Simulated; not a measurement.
# Mg: a listed cell, distorted in several ways, part 2 of 2

How do energy, forces, pressure and gap of Mg change under random distortions, further strains and shifts, distortions that keep the symmetry? Each case is one self-consistent run.

DFT PBE, scalar-relativistic, plane waves, PAW.

**5. Random moves and strain, cell strained**

What differs from the listed cell: strain xx, yy, zz, yz, xz, xy = -3.3, -2.4, -1.8, +0.8, +1.0, -0.1 %.

input.yaml reads:

```yaml
crystal:
  lattice:
    - [-1.697652465, 1.7449498217, 1.7367419221]
    - [1.7331077549, -1.7174010615, 1.7446484518]
    - [1.694106936, 1.7138555325, -1.7091931618]
  atoms:
    - { symbol: Mg, position: [0.0, 0.0, 0.0] }
basis:
  ecutwfc: 420
kpoints:
  mp_grid: { grid: [16, 16, 16] }
hamiltonian:
  xc: pbe
scf:
  occupations: { method: gaussian, width: 0.1 }
output:
  forces: true
  stress: true
  eigenvalues: true
  populations: true
```

The run is started by

```bash
dft run input.yaml --threads 1 --pin off --max-ram 1331MiB --backend cpu --events-out ev --progress --plain --runs-dir out
```

The log of the run:

```text
Warning: RAYON_NUM_THREADS=1 ignored (pool sized by the plan → 1); use --threads N
Engine: dft, aarch64-unknown-linux-gnu
Pseudopotentials: kind: paw
Pseudopotential: Mg, paw, valence charge 10, recommended cutoff 420 eV (normal), Mg.paw
Functional definition: PBE
  parameter kappa = 0.804
  parameter beta = 0.06672455060314922
  exchange = pbe_x(kappa = kappa, mu = beta*pi^2/3)
  correlation = pbe_c(beta = beta)
Crystal: 1 atoms, lattice volume = 20.631 Å³
Basis set: ecut = 420 eV, 389 PW (Γ), exchange–correlation on 40×48×40 points (8 copies of the dense FFT grid, shifted against one another)
Bands: 9, of which v1, the nominal top of the filled ones, is band 5 counted from 1 (4 counted from 0)
Symmetry: 2 space group operations
Space group: P-1 (ITA 2), of the structure as read, at distance tolerance 2.7e-5 Å
k-points: 2052 of 4096
Non-local potential: Mg, projectors of the file, l = 0: 3, l = 1: 2, l = 2: 1
PAW form: soft (Blöchl's): semilocal exchange-correlation on the pseudo side does not see the compensation charge
PAW one-centre angular grid: Mg, 110 points (default); XC on 64 Gauss nodes
Initial density: superposition of atomic densities (neutral atoms: chi_scale 0, normalization atom), corrected by the library's trained network
Initial wavefunctions: pseudopotential atomic-orbital guess
Functional: x = pbe(κ = 0.804, μ = 0.2195149727645171), c = pbe(β = 0.06672455060314922)
SCF iter   1: F=—  HF=-1923.742640 eV  |F-HF|=—  |Δ(HF+E_count)|=         —  Δρ=3.03e-4  dr2=8.59e-6  ethr=1.77e-3  ⟨swp⟩=5.3  Hψ=128790  notcnv=0
preconditioner: auto → none  [metal: Δε(μ)=0.003 eV  Ē_g=10.719 eV  σ=0.100 eV  W_gap=0.02  n_scr=0 (ndim 8)  ℏωp=11.6 eV  f_vac=0.000  D(μ)=0.47/eV (n_scr^D=0)]
SCF iter   2: F=—  HF=-1923.742707 eV  |F-HF|=—  |Δ(HF+E_count)|=   6.68e-5  Δρ=1.47e-4  dr2=1.39e-6  ethr=8.59e-8  ⟨swp⟩=2.8  Hψ=46920  notcnv=0
SCF iter   3: F=—  HF=-1923.742711 eV  |F-HF|=—  |Δ(HF+E_count)|=   4.52e-6  Δρ=5.81e-5  dr2=2.50e-7  ethr=1.39e-8  ⟨swp⟩=2.0  Hψ=28538  notcnv=0
iter 4 did not close the SCF: its close was put off for the readings that it lacked (scf_convergence_deferred on its scf_iter line)
SCF iter   4: F=-1923.742711 eV  HF=-1923.742711 eV  |F-HF|=2.30e-8  |Δ(HF+E_count)|=   2.42e-7  Δρ=1.80e-5  dr2=2.54e-8  ethr=2.50e-9  ⟨swp⟩=2.0  Hψ=26629  notcnv=0
iter 5 did not close the SCF: its close was put off for the readings that it lacked (scf_convergence_deferred on its scf_iter line)
SCF iter   5: F=-1923.742711 eV  HF=-1923.742711 eV  |F-HF|=2.18e-10  |Δ(HF+E_count)|=   1.18e-8  Δρ=1.53e-6  dr2=2.17e-10  ethr=2.54e-10  ⟨swp⟩=2.0  Hψ=26629  notcnv=0
SCF iter   6: F=-1923.742711 eV  HF=-1923.742711 eV  |F-HF|=4.55e-13  |Δ(HF+E_count)|=  1.52e-10  Δρ=9.68e-8  dr2=1.16e-12  ethr=2.17e-12  ⟨swp⟩=1.8  Hψ=56256  notcnv=0
SCF 1 converged in 6 iterations: F = -1923.742711 eV  dr2 = 1.16e-12
SCF converged after 6 iterations
Free energy (F): -1923.742711 eV
Harris-Foulkes:  -1923.742711 eV  (|F-HF|=4.55e-13)
Internal energy: -1923.740353 eV  (E = F + TS)
E sigma→0 (E₀):  -1923.741532 eV
Entropy (-TS):   -0.002358 eV (-2.358 meV/atom)
Fermi energy:    6.599781 eV
--- Per-component energies (eV) ---
  E_band       = -347.646053
  E_kinetic    = 75.558584
  E_local      = -1577.415240  (includes V_loc(G=0)·N_el)
  E_nonlocal   = 95.718658
  E_hartree    = 561.707853
  E_xc         = -28.852759
  E_vxc        = -37.241185  (∫ρ·V_xc dr)
  E_paw        = -292.256755  (= ΣΔE_a)
  E_vpaw       = -27.682559  (= ΣTr[D̂ρ^β])
  E_aug_tail   = -0.000003  (compensation charges beyond the density's cutoff)
  E_ewald      = -758.200692
  E_smearing   = -0.002358  (= −TS)
  E_closure    = -0.000000  (closes the sum)
  Σ components = -1923.742711   (vs F -1923.742711, Δ=0.00e0)
--- Forces (eV/Å), atoms counted from 1 ---
  atom   1  Mg     0.00000000     0.00000000     0.00000000
  max |Σ_I F_I| component: 0.00e0 eV/Å
--- Stress (GPa, compression-positive) ---
        4.700376       0.211654      -0.733710
        0.211654       4.600478      -0.588443
       -0.733710      -0.588443       4.534091
  P = ⅓ Tr σ = 4.6116 GPa (46.116 kbar)
--- Band table (eV; the first three rows and the last of 2052) ---
  k-point 0: bands = ["-69.3104", "-36.0390", "-36.0378", "-36.0366", "-0.8282", "20.0898", "20.2612", "20.5420", "22.3704"]
  k-point 1: bands = ["-69.3102", "-36.0400", "-36.0385", "-36.0375", "-0.7280", "19.3489", "19.6482", "19.9064", "21.5142"]
  k-point 2: bands = ["-69.3096", "-36.0447", "-36.0411", "-36.0376", "-0.4282", "17.1778", "18.6907", "19.1232", "20.4596"]
  k-point 2051: bands = ["-69.3007", "-36.0787", "-36.0741", "-36.0713", "10.5459", "10.5761", "10.6878", "10.7685", "10.9991"]
--- Löwdin populations: 1 site ---
  site symbol       q [e]
     0     Mg      9.4551
  spilling = 0.054495 (of n_electrons = 10.000000)
```

Run time: 31 s. Hardware: 1 thread of an Arm CPU, shared host; peak memory 0.62 GiB.

By site:

```
atom  Löwdin electrons
 Mg1              9.46
```

The Löwdin counts miss 0.54 of the 10 electrons, which the atomic orbitals do not span, so they are no charges.

**6. A change within a subgroup**

What differs from the listed cell: strain xx, yy, zz, yz, xz, xy = +4.4, +4.4, +2.9, +0.0, +0.0, +0.0 %.

input.yaml reads:

```yaml
crystal:
  lattice:
    - [-1.850393854, 1.850393854, 1.8238023866]
    - [1.850393854, -1.850393854, 1.8238023866]
    - [1.850393854, 1.850393854, -1.8238023866]
  atoms:
    - { symbol: Mg, position: [0.0, 0.0, 0.0] }
basis:
  ecutwfc: 420
kpoints:
  mp_grid: { grid: [14, 14, 14] }
hamiltonian:
  xc: pbe
scf:
  occupations: { method: gaussian, width: 0.1 }
output:
  forces: true
  stress: true
  eigenvalues: true
```

The run is started by

```bash
dft run input.yaml --threads 1 --pin off --max-ram 1331MiB --backend cpu --events-out ev --progress --plain --runs-dir out
```

The log of the run:

```text
Warning: RAYON_NUM_THREADS=1 ignored (pool sized by the plan → 1); use --threads N
[... 8 set-up lines as earlier in the session ...]
Crystal: 1 atoms, lattice volume = 24.978 Å³
Basis set: ecut = 420 eV, 491 PW (Γ), exchange–correlation on 48×48×48 points (8 copies of the dense FFT grid, shifted against one another)
Bands: 9, of which v1, the nominal top of the filled ones, is band 5 counted from 1 (4 counted from 0)
Symmetry: 16 space group operations
Space group: I4/mmm (ITA 139), of the structure as read, at distance tolerance 2.9e-5 Å
k-points: 244 of 2744
[... 6 set-up lines as earlier in the session ...]
SCF iter   1: F=—  HF=-1923.758490 eV  |F-HF|=—  |Δ(HF+E_count)|=         —  Δρ=5.06e-4  dr2=5.45e-5  ethr=1.77e-3  ⟨swp⟩=5.6  Hψ=15381  notcnv=0
preconditioner: auto → none  [metal: Δε(μ)=0.040 eV  Ē_g=9.495 eV  σ=0.100 eV  W_gap=0.22  n_scr=0 (ndim 8)  ℏωp=10.5 eV  f_vac=0.000  D(μ)=0.41/eV (n_scr^D=0)]
SCF iter   2: F=—  HF=-1923.758587 eV  |F-HF|=—  |Δ(HF+E_count)|=   9.68e-5  Δρ=2.49e-4  dr2=8.00e-6  ethr=5.45e-7  ⟨swp⟩=2.7  Hψ=5523  notcnv=0
SCF iter   3: F=—  HF=-1923.758590 eV  |F-HF|=—  |Δ(HF+E_count)|=   3.22e-6  Δρ=9.95e-5  dr2=1.49e-6  ethr=8.00e-8  ⟨swp⟩=2.0  Hψ=3311  notcnv=0
iter 4 did not close the SCF: its close was put off for the readings that it lacked (scf_convergence_deferred on its scf_iter line)
SCF iter   4: F=-1923.758591 eV  HF=-1923.758591 eV  |F-HF|=4.72e-9  |Δ(HF+E_count)|=   1.36e-6  Δρ=1.15e-5  dr2=1.40e-8  ethr=1.49e-8  ⟨swp⟩=2.0  Hψ=2500  notcnv=0
iter 5 did not close the SCF: its close was put off for the readings that it lacked (scf_convergence_deferred on its scf_iter line)
SCF iter   5: F=-1923.758591 eV  HF=-1923.758591 eV  |F-HF|=6.73e-11  |Δ(HF+E_count)|=   3.21e-9  Δρ=1.01e-6  dr2=8.81e-11  ethr=1.40e-10  ⟨swp⟩=2.0  Hψ=3405  notcnv=0
SCF iter   6: F=-1923.758591 eV  HF=-1923.758591 eV  |F-HF|=1.14e-12  |Δ(HF+E_count)|=  9.78e-12  Δρ=6.66e-8  dr2=4.02e-13  ethr=1.00e-12  ⟨swp⟩=1.1  Hψ=6724  notcnv=0
SCF 1 converged in 6 iterations: F = -1923.758591 eV  dr2 = 4.02e-13
SCF converged after 6 iterations
Free energy (F): -1923.758591 eV
Harris-Foulkes:  -1923.758591 eV  (|F-HF|=1.14e-12)
Internal energy: -1923.756562 eV  (E = F + TS)
E sigma→0 (E₀):  -1923.757576 eV
Entropy (-TS):   -0.002030 eV (-2.030 meV/atom)
Fermi energy:    5.016442 eV
--- Per-component energies (eV) ---
  E_band       = -365.077919
  E_kinetic    = 74.275880
  E_local      = -1652.925249  (includes V_loc(G=0)·N_el)
  E_nonlocal   = 95.738988
  E_hartree    = 591.418090
  E_xc         = -28.062461
  E_vxc        = -36.185596  (∫ρ·V_xc dr)
  E_paw        = -292.773361  (= ΣΔE_a)
  E_vpaw       = -28.818092  (= ΣTr[D̂ρ^β])
  E_aug_tail   = -0.000003  (compensation charges beyond the density's cutoff)
  E_ewald      = -711.428445
  E_smearing   = -0.002030  (= −TS)
  E_closure    = 0.000000  (closes the sum)
  Σ components = -1923.758591   (vs F -1923.758591, Δ=0.00e0)
--- Forces (eV/Å), atoms counted from 1 ---
  atom   1  Mg     0.00000000     0.00000000     0.00000000
  max |Σ_I F_I| component: 7.40e-32 eV/Å
--- Stress (GPa, compression-positive) ---
       -2.545496       0.000000       0.000000
        0.000000      -2.545496       0.000000
       -0.000000       0.000000      -2.602083
  P = ⅓ Tr σ = -2.5644 GPa (-25.644 kbar)
--- Band table (eV; the first three rows and the last of 244) ---
  k-point 0: bands = ["-71.1703", "-37.9128", "-37.9128", "-37.9114", "-1.5903", "17.2573", "17.5292", "17.5292", "18.9690"]
  k-point 1: bands = ["-71.1702", "-37.9139", "-37.9128", "-37.9118", "-1.4775", "15.9017", "16.9101", "16.9960", "18.2781"]
  k-point 2: bands = ["-71.1700", "-37.9172", "-37.9130", "-37.9127", "-1.1401", "13.6045", "16.0165", "16.0466", "17.2668"]
  k-point 243: bands = ["-71.1666", "-37.9308", "-37.9308", "-37.9287", "8.5088", "8.5088", "8.8252", "8.9028", "9.0266"]
```

It took 3.2 s on 1 thread of an Arm CPU, shared host; peak memory 0.3 GiB.

**7. A run with other settings**

Edit input.yaml of step 6 so:

```diff
@@ -8,3 +8,3 @@
 basis:
-  ecutwfc: 420
+  ecutwfc: "30 meV"
 kpoints:
@@ -15,5 +15,6 @@
   occupations: { method: gaussian, width: 0.1 }
+  max_iter: 50
 output:
   forces: true
+  eigenvalues: true
   stress: true
-  eigenvalues: true
```

The run is started by

```bash
dft run input.yaml --threads 1 --pin off --max-ram 1331MiB --backend cpu --events-out ev --progress --plain --runs-dir out
```

The log of the run:

```text
Error: inconsistent input (basis.ecutwfc, kpoints): the smallest per-k basis holds n_pw = 0 plane waves (k-point 1, counted from 0 among those solved) but the deck needs at least 6 band(s) per channel, and no run solves more bands than the smallest per-k basis has plane waves; raise basis.ecutwfc until the smallest per-k basis, which caps the automatic band count, holds at least 6 plane waves
```

Wall time 0.03 s (1 thread, shared host); peak memory 0.07 GiB.

**8. Reading the log**

The program refused the input before any cycle. The line that matters: «inconsistent input (basis.ecutwfc, kpoints): the smallest per-k basis holds n_pw = 0 plane waves (k-point 1, counted from 0 among those solved) but the deck needs at least 6 band(s) per channel ...»

Look at the input: basis.ecutwfc is 30 meV. The trouble is the unit typed with the number. At this value the smallest basis holds 0 plane waves, fewer than the 6 bands to be solved.

Remedy: set basis.ecutwfc to 420.

**9. Results**

The summary covers parts 1 to 2.

```
step                                    case  energy (meV/atom)  pressure (GPa)  largest force (eV/Å)  gap on the mesh (eV)
   2              a change within a subgroup               +0.0             0.1                  0.00                  0.00
   4    a distortion that keeps the symmetry              -2.4*            -3.1                  0.00                  0.00
   5  random moves and strain, cell strained              -0.3*             4.6                  0.00                  0.00
   6              a change within a subgroup             -16.4*            -2.6                  0.00                  0.00
```

Energies are counted from step 2, with the smearing taken to zero; a star marks another k mesh, which can shift energies by itself, so starred rows don't rank against the others. A gap of 0.00 means none on the mesh at this level.

**Reading.** With one atom in the cell, moving it shifts the whole crystal, so no force arises from that. The pressure is 4.6 GPa in the smallest cell and -3.1 GPa in the largest; between them shape and moved atoms count too. The distorted cells of the listed formula and level show no gap on the mesh.
